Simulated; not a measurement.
# Se: candidate structures, part 4 of 4

2 trial structures of Se are relaxed, then compared.

DFT r2SCAN, scalar-relativistic, plane waves, PAW.

## Step 8: Relaxing cell and atoms (candidate B)


File input.yaml:

```yaml
crystal:
  lattice:
    - [-1.7134562162, 1.7134562162, 1.7134562162]
    - [1.7134562162, -1.7134562162, 1.7134562162]
    - [1.7134562162, 1.7134562162, -1.7134562162]
  atoms:
    - { symbol: Se, position: [0.0, 0.0, 0.0] }
basis:
  ecutwfc: 500
kpoints:
  mp_grid: { grid: [22, 22, 22] }
hamiltonian:
  xc: r2scan
scf:
  occupations: { method: gaussian, width: 0.1 }
output:
  forces: true
  stress: true
  eigenvalues: true
relax:
  adjacent_minimum: "off"
  f_tol: 0.01
  max_steps: 80
  cell: { stress_tol: 0.05 }
```

The program printed:

```text
Warning: RAYON_NUM_THREADS=1 ignored (pool sized by the plan → 1); use --threads N
Engine: dft, x86_64-unknown-linux-gnu
Pseudopotentials: kind: paw
Pseudopotential: Se, paw, valence charge 16, recommended cutoff 500 eV (meta_gga), Se.paw
Functional definition: r2SCAN
  parameter k0 = 0.174
  parameter k1 = 0.065
  parameter a1 = 4.9479
  exchange = r2scan_x(k0 = k0, k1 = k1, a1 = a1)
  correlation = r2scan_c
Crystal: 1 atoms, lattice volume = 20.122 Å³
Basis set: ecut = 500 eV, 531 PW (Γ), exchange–correlation on 96×96×96 points (64 copies of the dense FFT grid, shifted against one another)
Bands: 12, of which v1, the nominal top of the filled ones, is band 8 counted from 1 (7 counted from 0)
Symmetry: 48 space group operations
Space group: Im-3m (ITA 229), of the structure as read, at distance tolerance 2.7e-5 Å
k-points: 328 of 10648
Non-local potential: Se, projectors of the file, l = 0: 2, l = 1: 2, l = 2: 3, l = 3: 1
PAW form: soft (Blöchl's): semilocal exchange-correlation on the pseudo side does not see the compensation charge
PAW frozen core: Se, regenerated for the run's functional (the file was generated under x = pbe(κ = 0.804, μ = 0.2195149727645171), c = pbe(β = 0.06672455060314922))
PAW one-centre angular grid: Se, 590 points (default); XC on 160 Gauss nodes
Initial density: superposition of atomic densities (neutral atoms: chi_scale 0, normalization atom), corrected by the library's trained network
Initial wavefunctions: pseudopotential atomic-orbital guess
Functional: x = r2scan, c = r2scan; τ floored in thin density (d = 2e-4 eV/Å³)
SCF iter   1: F=—  HF=-5477.397345 eV  |F-HF|=—  |Δ(HF+E_count)|=         —  Δρ=2.69e-3  dr2=1.02e-3  dr2_τ=9.91e-4  ethr=1.77e-3  ⟨swp⟩=5.1  Hψ=22912  notcnv=0
preconditioner: auto → Kerker (q_TF=auto, 2.626 Å⁻¹)  [metal: Δε(μ)=0.006 eV  Ē_g=15.901 eV  σ=0.100 eV  W_gap=0.03  n_scr=12 (ndim 8)  ℏωp=20.3 eV  f_vac=0.000  D(μ)=0.89/eV (n_scr^D=12)]
SCF iter   2: F=—  HF=-5477.407460 eV  |F-HF|=—  |Δ(HF+E_count)|=   1.01e-2  Δρ=2.21e-3  dr2=6.85e-4  dr2_τ=1.34e-5  ethr=6.37e-6  ⟨swp⟩=2.0  Hψ=10439  notcnv=0  defer=57
SCF iter   3: F=—  HF=-5477.408006 eV  |F-HF|=—  |Δ(HF+E_count)|=   5.46e-4  Δρ=1.08e-3  dr2=1.82e-4  dr2_τ=4.11e-6  ethr=4.28e-6  ⟨swp⟩=1.8  Hψ=4724  notcnv=0  defer=57
SCF iter   4: F=—  HF=-5477.408146 eV  |F-HF|=—  |Δ(HF+E_count)|=   1.39e-4  Δρ=1.32e-4  dr2=3.05e-6  dr2_τ=6.28e-8  ethr=1.14e-6  ⟨swp⟩=2.0  Hψ=4868  notcnv=0  defer=57
SCF iter   5: F=—  HF=-5477.408147 eV  |F-HF|=—  |Δ(HF+E_count)|=   1.71e-6  Δρ=2.52e-5  dr2=1.10e-7  dr2_τ=1.75e-9  ethr=1.91e-8  ⟨swp⟩=2.0  Hψ=6510  notcnv=0  defer=57
SCF iter   6: F=-5477.408147 eV  HF=-5477.408147 eV  |F-HF|=9.01e-9  |Δ(HF+E_count)|=   2.35e-8  Δρ=7.22e-6  dr2=7.49e-9  dr2_τ=3.45e-10  ethr=6.25e-10  ⟨swp⟩=5.4  Hψ=17012  notcnv=0
SCF 1 converged in 6 iterations: F = -5477.408147 eV  dr2 = 7.49e-9
relax step   1: F+E_penalty+E_count = -5477.40814721 eV  Δ(F+E_penalty+E_count) = +0.000e0 eV  max|allowed force component| = 0.000e0 eV/Å  Δτ_max = 0.0000 Å  P = +0.447 GPa  Ω = 20.122 Å³  (6 SCF iters, dr2 threshold 1.00e-7 eV, accepted)
Crystal: 1 atoms, lattice volume = 20.303 Å³
Initial density: handed on by an earlier stage of this run
Initial wavefunctions: those handed on with the density
iter 1 solved again at ethr=2.22e-8 eV; its pass at ethr=3.10e-3 eV (dr2=3.55e-6 eV) is discarded
SCF iter   1: F=—  HF=-5477.407887 eV  |F-HF|=—  |Δ(HF+E_count)|=         —  Δρ=1.40e-4  dr2=3.08e-6  dr2_τ=5.99e-5  ethr=2.22e-8  ⟨swp⟩=2.3  Hψ=28799  notcnv=0
preconditioner: auto → Kerker (q_TF=auto, 2.622 Å⁻¹)  [metal: Δε(μ)=0.003 eV  Ē_g=15.829 eV  σ=0.100 eV  W_gap=0.02  n_scr=12 (ndim 8)  ℏωp=20.2 eV  f_vac=0.000  D(μ)=0.91/eV (n_scr^D=12)]
SCF iter   2: F=—  HF=-5477.408256 eV  |F-HF|=—  |Δ(HF+E_count)|=   3.69e-4  Δρ=1.54e-4  dr2=4.82e-6  dr2_τ=6.75e-8  ethr=1.93e-8  ⟨swp⟩=2.0  Hψ=6601  notcnv=0
SCF iter   3: F=—  HF=-5477.408257 eV  |F-HF|=—  |Δ(HF+E_count)|=   9.99e-7  Δρ=9.95e-5  dr2=2.07e-6  dr2_τ=2.21e-8  ethr=1.93e-8  ⟨swp⟩=1.0  Hψ=3940  notcnv=0
SCF iter   4: F=—  HF=-5477.408258 eV  |F-HF|=—  |Δ(HF+E_count)|=   6.11e-7  Δρ=4.41e-5  dr2=4.33e-7  dr2_τ=1.50e-8  ethr=1.29e-8  ⟨swp⟩=2.0  Hψ=5404  notcnv=0
SCF iter   5: F=-5477.408258 eV  HF=-5477.408258 eV  |F-HF|=3.37e-8  |Δ(HF+E_count)|=   1.08e-7  Δρ=1.80e-5  dr2=6.92e-8  dr2_τ=2.13e-9  ethr=6.25e-10  ⟨swp⟩=2.8  Hψ=13941  notcnv=0
SCF 2 converged in 5 iterations: F = -5477.408258 eV  dr2 = 6.92e-8
relax step   2: F+E_penalty+E_count = -5477.40825765 eV  Δ(F+E_penalty+E_count) = -1.104e-4 eV  max|allowed force component| = 0.000e0 eV/Å  Δτ_max = 0.0000 Å  P = -0.236 GPa  Ω = 20.303 Å³  energy of the carried Pulay correction = -6.487e-6 eV  (5 SCF iters, dr2 threshold 1.00e-7 eV, accepted)
Crystal: 1 atoms, lattice volume = 20.240 Å³
iter 1 solved again at ethr=1.32e-9 eV; its pass at ethr=3.10e-3 eV (dr2=2.11e-7 eV) is discarded
SCF iter   1: F=—  HF=-5477.408265 eV  |F-HF|=—  |Δ(HF+E_count)|=         —  Δρ=4.25e-5  dr2=1.94e-7  dr2_τ=7.01e-6  ethr=1.32e-9  ⟨swp⟩=2.6  Hψ=28020  notcnv=0
preconditioner: auto → Kerker (q_TF=auto, 2.623 Å⁻¹)  [metal: Δε(μ)=0.001 eV  Ē_g=15.857 eV  σ=0.100 eV  W_gap=0.01  n_scr=12 (ndim 8)  ℏωp=20.2 eV  f_vac=0.000  D(μ)=0.90/eV (n_scr^D=12)]
SCF iter   2: F=—  HF=-5477.408306 eV  |F-HF|=—  |Δ(HF+E_count)|=   4.10e-5  Δρ=4.14e-5  dr2=3.18e-7  dr2_τ=6.11e-9  ethr=1.21e-9  ⟨swp⟩=2.1  Hψ=6633  notcnv=0
SCF iter   3: F=—  HF=-5477.408306 eV  |F-HF|=—  |Δ(HF+E_count)|=   9.53e-8  Δρ=2.48e-5  dr2=1.20e-7  dr2_τ=1.18e-9  ethr=1.21e-9  ⟨swp⟩=1.9  Hψ=4901  notcnv=0
SCF iter   4: F=-5477.408306 eV  HF=-5477.408306 eV  |F-HF|=1.85e-9  |Δ(HF+E_count)|=   4.68e-8  Δρ=1.02e-5  dr2=2.33e-8  dr2_τ=8.75e-10  ethr=6.25e-10  ⟨swp⟩=3.1  Hψ=10621  notcnv=0
SCF 3 converged in 4 iterations: F = -5477.408306 eV  dr2 = 2.33e-8
relax step   3: F+E_penalty+E_count = -5477.40830636 eV  Δ(F+E_penalty+E_count) = -4.871e-5 eV  max|allowed force component| = 0.000e0 eV/Å  Δτ_max = 0.0000 Å  P = -0.001 GPa  Ω = 20.240 Å³  energy of the carried Pulay correction = -4.240e-6 eV  (4 SCF iters, dr2 threshold 1.00e-7 eV, accepted)
Initial wavefunctions: pseudopotential atomic-orbital guess (no wavefunctions were taken with the density)
iter 1 solved again at ethr=5.44e-8 eV; its pass at ethr=3.10e-3 eV (dr2=8.70e-6 eV) is discarded
SCF iter   1: F=—  HF=-5477.408310 eV  |F-HF|=—  |Δ(HF+E_count)|=         —  Δρ=1.05e-5  dr2=2.42e-8  dr2_τ=1.18e-9  ethr=5.44e-8  ⟨swp⟩=2.5  Hψ=32166  notcnv=0
preconditioner: auto → Kerker (q_TF=auto, 2.623 Å⁻¹)  [metal: Δε(μ)=0.001 eV  Ē_g=15.855 eV  σ=0.100 eV  W_gap=0.01  n_scr=12 (ndim 8)  ℏωp=20.2 eV  f_vac=0.000  D(μ)=0.90/eV (n_scr^D=12)]
SCF iter   2: F=—  HF=-5477.408311 eV  |F-HF|=—  |Δ(HF+E_count)|=   5.41e-7  Δρ=7.05e-6  dr2=1.07e-8  dr2_τ=1.89e-10  ethr=1.51e-10  ⟨swp⟩=2.8  Hψ=6744  notcnv=0
SCF iter   3: F=—  HF=-5477.408311 eV  |F-HF|=—  |Δ(HF+E_count)|=   4.56e-9  Δρ=2.77e-6  dr2=1.85e-9  dr2_τ=2.74e-11  ethr=6.69e-11  ⟨swp⟩=1.9  Hψ=4950  notcnv=0
SCF iter   4: F=—  HF=-5477.408311 eV  |F-HF|=—  |Δ(HF+E_count)|=  1.50e-10  Δρ=3.96e-7  dr2=1.16e-11  dr2_τ=7.74e-13  ethr=1.16e-11  ⟨swp⟩=2.8  Hψ=6453  notcnv=0
SCF iter   5: F=-5477.408311 eV  HF=-5477.408311 eV  |F-HF|=9.09e-13  |Δ(HF+E_count)|=  8.19e-12  Δρ=6.59e-8  dr2=4.52e-13  dr2_τ=3.26e-14  ethr=1.00e-12  ⟨swp⟩=4.4  Hψ=13416  notcnv=0
SCF 4 converged in 5 iterations: F = -5477.408311 eV  dr2 = 4.52e-13
relax step   4: F+E_penalty+E_count = -5477.40831073 eV  Δ(F+E_penalty+E_count) = -4.372e-6 eV  max|allowed force component| = 0.000e0 eV/Å  Δτ_max = 0.0000 Å  P = -0.001 GPa  Ω = 20.240 Å³  stress off target by 1.30e-3 GPa  SCF on the basis re-selected at this cell (its energy is not comparable with the rows above)  (5 SCF iters)
basis re-selected at this cell: Δ(F+E_penalty+E_count) = -4.372e-6 eV, ΔP = -0.000 GPa vs the last step (what re-selecting the basis moved, of the pressure what is left beyond the Pulay correction that the steps carried, after the strain that the cell walked since its last selection, with what the two solves' SCF thresholds leave and, on support functions, any second-order correction that the steps lacked; it is no measure of the basis error at this ecutwfc). This SCF's stress stands 1.30e-3 GPa from its target on what of the cell is left free (relax.cell.stress_tol is 5.00e-2 GPa) and its largest allowed force component is 0.00e0 eV/Å (relax.f_tol is 1.00e-2 eV/Å): within both
SCF converged after 5 iterations
Free energy (F): -5477.408311 eV
Harris-Foulkes:  -5477.408311 eV  (|F-HF|=9.09e-13)
Internal energy: -5477.403786 eV  (E = F + TS)
E sigma→0 (E₀):  -5477.406048 eV
Entropy (-TS):   -0.004525 eV (-4.525 meV/atom)
Fermi energy:    11.073445 eV
--- Per-component energies (eV) ---
  E_band       = -356.542373
  E_kinetic    = 116.811596
  E_local      = -2058.904326  (includes V_loc(G=0)·N_el)
  E_nonlocal   = -593.570425
  E_hartree    = 1036.892003
  E_xc         = -97.231728
  E_vxc        = -104.541319  (∫ρ·V_xc dr)
  E_paw        = -1926.097709  (= ΣΔE_a)
  E_vpaw       = 204.638686  (= ΣTr[D̂ρ^β])
  E_aug_tail   = -0.000202  (compensation charges beyond the density's cutoff)
  E_vtau       = 5.239607  (kinetic-family band-sum trace: ∫τ·v_τ [+ j·A + Jᵃ·Aᵃ] dr)
  E_ewald      = -1953.538225
  E_core_change = -1.764770  (= ΣΔE_core)
  E_smearing   = -0.004525  (= −TS)
  E_closure    = 0.000000  (closes the sum)
  Σ components = -5477.408311   (vs F -5477.408311, Δ=0.00e0)
--- Forces (eV/Å), atoms counted from 1 ---
  atom   1  Se    -0.00000000     0.00000000     0.00000000
  max |Σ_I F_I| component: 6.57e-32 eV/Å
--- Stress (GPa, compression-positive) ---
       -0.001298      -0.000000      -0.000000
        0.000000      -0.001298      -0.000000
       -0.000000       0.000000      -0.001298
  P = ⅓ Tr σ = -0.0013 GPa (-0.013 kbar)
--- Band table (eV; the first three rows and the last of 328) ---
  k-point 0: bands = ["-38.2947", "-38.2947", "-38.2947", "-38.2844", "-38.2844", "-5.7943", "14.1400", "14.1400", "14.1400", "23.5788", "24.0722", "24.0722"]
  k-point 1: bands = ["-38.2947", "-38.2945", "-38.2943", "-38.2845", "-38.2844", "-5.7485", "13.8522", "14.0392", "14.1242", "23.7037", "23.8782", "24.0968"]
  k-point 2: bands = ["-38.2949", "-38.2941", "-38.2931", "-38.2847", "-38.2845", "-5.6118", "13.0804", "13.7624", "14.0779", "23.3546", "23.3970", "24.7249"]
  k-point 327: bands = ["-38.2943", "-38.2943", "-38.2770", "-38.2770", "-38.2770", "0.3888", "7.5739", "7.5739", "7.5739", "15.7335", "15.7335", "35.2699"]
--- Relaxed structure (3 steps of the walk, 3 accepted, 1 SCFs on fresh bases) ---
  F+E_penalty+E_count = -5477.40831073 eV   max|allowed force component| = 0.000e0 eV/Å   (the final SCF, on the basis selected at the relaxed cell)
  cell:  # Å, volume = 20.2404 Å³
    - [-1.7168002820744104, 1.7168002820744104, 1.7168002820744104]
    - [1.7168002820744104, -1.7168002820744104, 1.7168002820744104]
    - [1.7168002820744104, 1.7168002820744104, -1.7168002820744104]
  atoms:
    - { symbol: Se, position: [0.0, 0.0, 0.0] }
```

Run time: 17 s. Hardware: 1 thread of an x86-64 CPU, shared host; peak memory 0.52 GiB.

Step by step:

| step | energy from step 1 (eV/cell) | largest force component (eV/Å) | pressure (GPa) | volume (Å³) |
| --- | --- | --- | --- | --- |
| 1 | 0.0000 | 0.0000 | 0.45 | 20.12 |
| 2 | -0.0001 | 0.0000 | -0.24 | 20.30 |
| 3 | -0.0002 | 0.0000 | 0.00 | 20.24 |
| 4 | -0.0002 | 0.0000 | 0.00 | 20.24 |

Step 1 is the start. Step 4 repeats the geometry before it on a plane-wave basis chosen anew for that cell, so its energy need not be comparable with the rows above.

Lengths and angles in the start's conventional setting:

|  | before | after | change |
| --- | --- | --- | --- |
| a (Å) | 3.427 | 3.434 | +0.2 % |
| b (Å) | 3.427 | 3.434 | +0.2 % |
| c (Å) | 3.427 | 3.434 | +0.2 % |
| volume (Å³/atom) | 20.12 | 20.24 | +0.6 % |
| shortest distance (Å) | 2.968 | 2.974 | +0.2 % |
| space group (0.01 Å) | Im-3m | Im-3m | same |

The run keeps the 48 symmetry operations of the start, so it could not have lowered the symmetry.

## Step 9: Results

The summary covers parts 1 to 4.

| candidate | start | space group at the end | atoms | volume (Å³/atom) | energy above the lowest (meV/atom) | gap on the mesh (eV) |
| --- | --- | --- | --- | --- | --- | --- |
| A | structure listed in a database for this formula (Cmcm, No. 63) | Cmcm | 2 | 26.18 | 0.0 | 0.00 |
| B | bcc type (Im-3m, No. 229) | Im-3m | 1 | 20.24 | 506.6 | 0.00 |

In words: The lowest is A, in Cmcm; B follows 507 meV/atom higher. The ranking holds among these candidates alone. The final runs have no spin polarisation, so no magnetic state was tried and one may lie lower.
